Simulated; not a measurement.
**C₂H₃F₃O₂Si: single points with varied inputs**

Aim: run C₂H₃F₃O₂Si under a spread of inputs, and see what each costs and gives.

Program: an electronic-structure code, Gaussian basis. Level of theory: the settings change from run to run. These are calculated values, not measurements.

## Step 1: The relaxed structure

An earlier PBE0-D4 in a triple-zeta def2 set relaxation fixed the geometry.

SMILES `CC(=O)O[Si](F)(F)F`, 11 atoms, charge 0, spin multiplicity 1.

Atoms are counted from 1 here; the program's logs count them from 0.

Bond lengths: C1–C2 1.489 Å, C1–H9 1.092 Å, C1–H10 1.087 Å, C1–H11 1.092 Å, C2–O3 1.196 Å, C2–O4 1.364 Å, O4–Si5 1.638 Å, Si5–F6 1.564 Å, Si5–F7 1.564 Å, Si5–F8 1.566 Å. Angles: C2–C1–H9 109.5°, C2–C1–H10 109.8°, C2–C1–H11 109.5°, H9–C1–H10 110.4°, H9–C1–H11 107.2°, H10–C1–H11 110.4°, C1–C2–O3 126.9°, C1–C2–O4 112.0°, O3–C2–O4 121.2°, C2–O4–Si5 120.1°, O4–Si5–F6 112.3°, O4–Si5–F7 112.3°, O4–Si5–F8 105.2°, F6–Si5–F7 110.1°, F6–Si5–F8 108.3°, F7–Si5–F8 108.3°.

## Step 2: PBE0/def2-SVPD

This run has density fitting with cc-pVTZ-jkfit, a grid of angular degree 47, finite nuclei, D3(BJ) dispersion, high accuracy.

in.yaml reads:

```yaml
crystal:
  periodic: [false, false, false]
  atoms:
    - {symbol: C, position_ang: [1.088818, -1.475498, 0.752234]}
    - {symbol: C, position_ang: [0.697342, -0.183748, 0.122595]}
    - {symbol: O, position_ang: [1.430846, 0.684408, -0.248868]}
    - {symbol: O, position_ang: [-0.655775, -0.066295, -0.003386]}
    - {symbol: Si, position_ang: [-1.303621, 1.281226, -0.673436]}
    - {symbol: F, position_ang: [-0.983665, 2.568864, 0.154117]}
    - {symbol: F, position_ang: [-0.863860, 1.474930, -2.161489]}
    - {symbol: F, position_ang: [-2.852697, 1.051240, -0.644922]}
    - {symbol: H, position_ang: [0.623946, -1.557621, 1.736664]}
    - {symbol: H, position_ang: [2.170545, -1.530495, 0.838738]}
    - {symbol: H, position_ang: [0.713522, -2.304010, 0.148253]}
basis:
  gaussian: {orbitals: def2-SVPD, fitting: {mean_field: cc-pVTZ-jkfit}, final_grid: {core_spheres: 20, valence_spheres: 16, degree: 47}, nuclear_model: gaussian}
hamiltonian: {xc: {name: PBE0}, dispersion: d3bj}
accuracy: high
```

The run is started by

```console
$ dft run in.yaml --threads 4 --pin off --events-out ev --progress --plain --max-ram 11315MiB
```

Output:

```text
Functional definition: PBE0
  name "PBE0"
  cite "Adamo & Barone, J. Chem. Phys. 110, 6158 (1999) doi:10.1063/1.478522"
  cite "Perdew, Burke & Ernzerhof, Phys. Rev. Lett. 77, 3865 (1996) doi:10.1103/PhysRevLett.77.3865"
  parent pbe
  parameter a = 0.25
  parameter kappa = 0.804
  parameter beta = 0.06672455060314922
  exchange = (1 - a)*pbe_x(kappa = kappa, mu = beta*pi^2/3) + a*exact_x
  correlation = pbe_c(beta = beta)
764 factors; integrals over basis functions are off by at most 2.4e-1 eV
mean field evaluation 1: about -22212.0304 eV, gradient 7.5e1 eV
mean field evaluation 2: about -22203.7416 eV, gradient 1.0e2 eV
mean field evaluation 4: about -22221.5176 eV, gradient 4.1e0 eV
mean field evaluation 8: about -22221.5441 eV, gradient 2.4e-1 eV
mean field evaluation 16: about -22221.5442 eV, gradient 5.1e-5 eV
mean field -22221.54419818 eV, -816.6266869796 hartree, gradient 6.7e-8 eV, S^2 0.000000; 0 other end points of the search recorded, 0 dependent functions left out
reference -22221.54420179 eV, -816.6266871121 hartree; 36, 36 occupied and 167, 167 virtual orbitals, 764 factors
Total energy: -22221.74122556 eV, -816.6339276022 hartree
```

Wall time 4.6 s (4 threads of Arm Neoverse V2, shared host).

## Step 3: B2PLYP/cc-pVTZ

This run has multiplicity 3.

Edit in.yaml of step 2 so:

```diff
@@ -15,4 +15,5 @@
 basis:
-  gaussian: {orbitals: def2-SVPD, fitting: {mean_field: cc-pVTZ-jkfit}, final_grid: {core_spheres: 20, valence_spheres: 16, degree: 47}, nuclear_model: gaussian}
-hamiltonian: {xc: {name: PBE0}, dispersion: d3bj}
-accuracy: high
+  gaussian: {orbitals: cc-pVTZ}
+magnetization: {spin_polarized: true, initial_magnetization: 2}
+hamiltonian: {xc: {name: B2PLYP}}
+output: {forces: true}
```

The command is unchanged.

Output, shortened:

```text
Functional definition: B2PLYP
  name "B2PLYP"
  cite "Grimme, J. Chem. Phys. 124, 034108 (2006) doi:10.1063/1.2148954"
  cite "Becke, Phys. Rev. A 38, 3098 (1988) doi:10.1103/PhysRevA.38.3098"
  cite "Lee, Yang & Parr, Phys. Rev. B 37, 785 (1988) doi:10.1103/PhysRevB.37.785"
[...]
1721 factors; integrals over basis functions are off by at most 1.0e-3 eV
[...]
mean field -22227.23453823 eV, -816.8358031194 hartree, gradient 7.2e-6 eV, S^2 2.011181; 2 other end points of the search recorded, 0 dependent functions left out
12 core orbitals not correlated: weight in the atoms' cores, before any rotation towards them, 1.000 or more for the frozen orbitals, at most 0.000 for the correlated occupied ones
reference -22227.23470805 eV, -816.8358093600 hartree; 25, 23 occupied and 249, 251 virtual orbitals, 1721 factors
second order -51.54437183 eV of doubles, -0.00000000 eV of singles
[...]
Atom 1 at     0.697342    -0.183748     0.122595 Å, force    -4.683308    -8.046649     3.563364 eV/Å
Atom 2 at     1.430846     0.684408    -0.248868 Å, force     5.766872     6.942978    -2.977547 eV/Å
Atom 3 at    -0.655775    -0.066295    -0.003386 Å, force    -1.268368     1.310784    -0.686374 eV/Å
Atom 4 at    -1.303621     1.281226    -0.673436 Å, force    -0.589191    -0.793935     0.344417 eV/Å
Atom 5 at    -0.983665     2.568864     0.154117 Å, force     0.256628     0.510546     0.182681 eV/Å
Atom 6 at    -0.863860     1.474930    -2.161489 Å, force     0.291361     0.194279    -0.487530 eV/Å
Atom 7 at    -2.852697     1.051240    -0.644922 Å, force    -0.461280    -0.023416    -0.012855 eV/Å
Atom 8 at     0.623946    -1.557621     1.736664 Å, force     0.110673     0.008690     0.191955 eV/Å
Atom 9 at     2.170545    -1.530495     0.838738 Å, force    -0.020071    -0.212639     0.099579 eV/Å
Atom 10 at     0.713522    -2.304010     0.148253 Å, force     0.128637    -0.143510    -0.114350 eV/Å
Dipole moment:     0.207088    -0.305835     0.155146 e Å
```

Run time: 60 s. Hardware: 4 threads of Arm Neoverse V2, shared host; peak memory 1.5 GiB.

Largest force 9.969 eV/Å, dipole 1.92 D, ⟨S²⟩ 2.011.

## Step 4: CAM-B3LYP/def2-mTZVPP

This run has charge +1, multiplicity 2, restricted open-shell orbitals, D4 dispersion, the search for lower states set to light.

Edit in.yaml of step 3 so:

```diff
@@ -15,5 +15,6 @@
 basis:
-  gaussian: {orbitals: cc-pVTZ}
-magnetization: {spin_polarized: true, initial_magnetization: 2}
-hamiltonian: {xc: {name: B2PLYP}}
-output: {forces: true}
+  gaussian: {orbitals: def2-mTZVPP}
+total_charge: 1
+magnetization: {spin_polarized: false, initial_magnetization: 1}
+hamiltonian: {xc: {name: CAM-B3LYP}, dispersion: d4}
+scf: {lower_state_search: light}
```

The command is unchanged.

Output, shortened:

```text
Functional definition: CAM-B3LYP
  name "CAM-B3LYP"
  cite "Yanai, Tew & Handy, Chem. Phys. Lett. 393, 51 (2004) doi:10.1016/j.cplett.2004.06.011"
  cite "Iikura, Tsuneda, Yanai & Hirao, J. Chem. Phys. 115, 3540 (2001) doi:10.1063/1.1383587"
  cite "Becke, Phys. Rev. A 38, 3098 (1988) doi:10.1103/PhysRevA.38.3098"
  cite "Lee, Yang & Parr, Phys. Rev. B 37, 785 (1988) doi:10.1103/PhysRevB.37.785"
  cite "Vosko, Wilk & Nusair, Can. J. Phys. 58, 1200 (1980) doi:10.1139/p80-159"
[...]
  # Exact exchange under (alpha + beta erf(omega r))/r, Becke's under what is left of 1/r.
[...]
1544 factors; their error is unknown
504 factors; integrals over basis functions are off by at most 1.0e-5 eV
[...]
mean field -22243.16425815 eV, -817.4212095288 hartree, gradient 1.7e-5 eV, S^2 0.750000; 2 other end points of the search recorded, 0 dependent functions left out
reference -22243.16437225 eV, -817.4212137219 hartree; 36, 35 occupied and 164, 165 virtual orbitals, 1544 factors
Total energy: -22243.36878011 eV, -817.4287255721 hartree
```

It took 7.5 s on 4 threads of Arm Neoverse V2, shared host; peak memory 0.74 GiB.

## Step 5: B3LYP5/aug-cc-pVDZ

Options: atoms shaken by 0.03 Å, finite nuclei, the search for lower states set to full.

in.yaml reads:

```yaml
crystal:
  periodic: [false, false, false]
  atoms:
    - {symbol: C, position_ang: [1.051993, -1.471078, 0.707064]}
    - {symbol: C, position_ang: [0.701163, -0.223731, 0.132003]}
    - {symbol: O, position_ang: [1.434735, 0.672646, -0.242695]}
    - {symbol: O, position_ang: [-0.659691, -0.036952, -0.019151]}
    - {symbol: Si, position_ang: [-1.309490, 1.299711, -0.686763]}
    - {symbol: F, position_ang: [-0.985036, 2.568687, 0.083672]}
    - {symbol: F, position_ang: [-0.816754, 1.477098, -2.132710]}
    - {symbol: F, position_ang: [-2.845653, 1.093996, -0.601369]}
    - {symbol: H, position_ang: [0.633562, -1.561799, 1.751284]}
    - {symbol: H, position_ang: [2.145241, -1.466713, 0.836607]}
    - {symbol: H, position_ang: [0.664449, -2.259300, 0.188731]}
basis:
  gaussian: {orbitals: aug-cc-pVDZ, nuclear_model: gaussian}
hamiltonian: {xc: {name: B3LYP5}}
scf: {lower_state_search: full}
```

Same command.

Output, shortened:

```text
Functional definition: B3LYP5
  name "B3LYP5"
  cite "Stephens, Devlin, Chabalowski & Frisch, J. Phys. Chem. 98, 11623 (1994) doi:10.1021/j100096a001"
  cite "Becke, Phys. Rev. A 38, 3098 (1988) doi:10.1103/PhysRevA.38.3098"
  cite "Lee, Yang & Parr, Phys. Rev. B 37, 785 (1988) doi:10.1103/PhysRevB.37.785"
  cite "Vosko, Wilk & Nusair, Can. J. Phys. 58, 1200 (1980) doi:10.1139/p80-159"
[...]
1873 factors; their error is unknown
[...]
mean field -22245.74101829 eV, -817.5159037174 hartree, gradient 8.7e-5 eV, S^2 0.000000; 0 other end points of the search recorded, 0 dependent functions left out
reference -22245.74137115 eV, -817.5159166847 hartree; 36, 36 occupied and 179, 179 virtual orbitals, 1873 factors
Total energy: -22245.74137115 eV, -817.5159166847 hartree
```

Wall time 4.8 s (4 threads of Arm Neoverse V2, shared host); peak memory 0.61 GiB.

## Step 6: MP2/def2-mTZVP

Set apart from the defaults: atoms shaken by 0.15 Å, the search for lower states set to full.

in.yaml reads:

```yaml
crystal:
  periodic: [false, false, false]
  atoms:
    - {symbol: C, position_ang: [1.223276, -1.369129, 0.762706]}
    - {symbol: C, position_ang: [0.738403, -0.250576, -0.043969]}
    - {symbol: O, position_ang: [1.650291, 0.904773, -0.299036]}
    - {symbol: O, position_ang: [-0.496414, -0.059684, -0.009358]}
    - {symbol: Si, position_ang: [-1.330954, 1.247485, -0.607133]}
    - {symbol: F, position_ang: [-1.266731, 2.412364, 0.119539]}
    - {symbol: F, position_ang: [-0.532884, 1.535440, -2.247141]}
    - {symbol: F, position_ang: [-2.961972, 1.147174, -0.859604]}
    - {symbol: H, position_ang: [0.680779, -1.373342, 1.959719]}
    - {symbol: H, position_ang: [2.170669, -1.538249, 0.776910]}
    - {symbol: H, position_ang: [0.931628, -2.307704, 0.127661]}
basis:
  gaussian: {orbitals: def2-mTZVP}
hamiltonian: {xc: {name: HF}}
correlation: {method: mp2}
scf: {lower_state_search: full}
output: {forces: true}
```

The command is unchanged.

Output, shortened:

```text
Functional definition: HF
  name "HF"
  cite "Fock, Z. Phys. 61, 126 (1930) doi:10.1007/BF01340294"
  parent pbe
[...]
1500 factors; integrals over basis functions are off by at most 1.0e-3 eV
[...]
mean field -22169.19651853 eV, -814.7029452347 hartree, gradient 3.0e-6 eV, S^2 0.000000; 0 other end points of the search recorded, 0 dependent functions left out; unrestricted orbitals would lower it
12 core orbitals not correlated: weight in the atoms' cores, before any rotation towards them, 1.000 or more for the frozen orbitals, at most 0.000 for the correlated occupied ones
reference -22169.19651853 eV, -814.7029452347 hartree; 24, 24 occupied and 138, 138 virtual orbitals, 1500 factors
second order -36.74548697 eV of doubles, -0.00000000 eV of singles
[...]
Total energy: -22205.94200549 eV, -816.0533169738 hartree
[...]
Atom 1 at     0.738403    -0.250576    -0.043969 Å, force    10.757697     8.126841     1.037515 eV/Å
Atom 2 at     1.650291     0.904773    -0.299036 Å, force    -5.811928    -7.379258     0.928502 eV/Å
Atom 3 at    -0.496414    -0.059684    -0.009358 Å, force    -6.106688     0.610036    -0.762375 eV/Å
Atom 4 at    -1.330954     1.247485    -0.607133 Å, force    -0.111374    -9.909453   -12.739363 eV/Å
Atom 5 at    -1.266731     2.412364     0.119539 Å, force     1.372208    11.947418     8.082444 eV/Å
Atom 6 at    -0.532884     1.535440    -2.247141 Å, force    -2.496370    -0.929555     4.149361 eV/Å
Atom 7 at    -2.961972     1.147174    -0.859604 Å, force     2.293913    -1.104150     0.238008 eV/Å
Atom 8 at     0.680779    -1.373342     1.959719 Å, force     1.630755    -0.077328    -4.014010 eV/Å
Atom 9 at     2.170669    -1.538249     0.776910 Å, force     6.281976     0.195518     0.595660 eV/Å
Atom 10 at     0.931628    -2.307704     0.127661 Å, force    -0.441650     1.086884     1.665313 eV/Å
Dipole moment:    -0.279177    -0.681965     0.681837 e Å
```

Wall time 7 s (4 threads of Arm Neoverse V2, shared host).

Largest force 16.140 eV/Å, dipole 4.82 D.

[end of part 1 of 2]
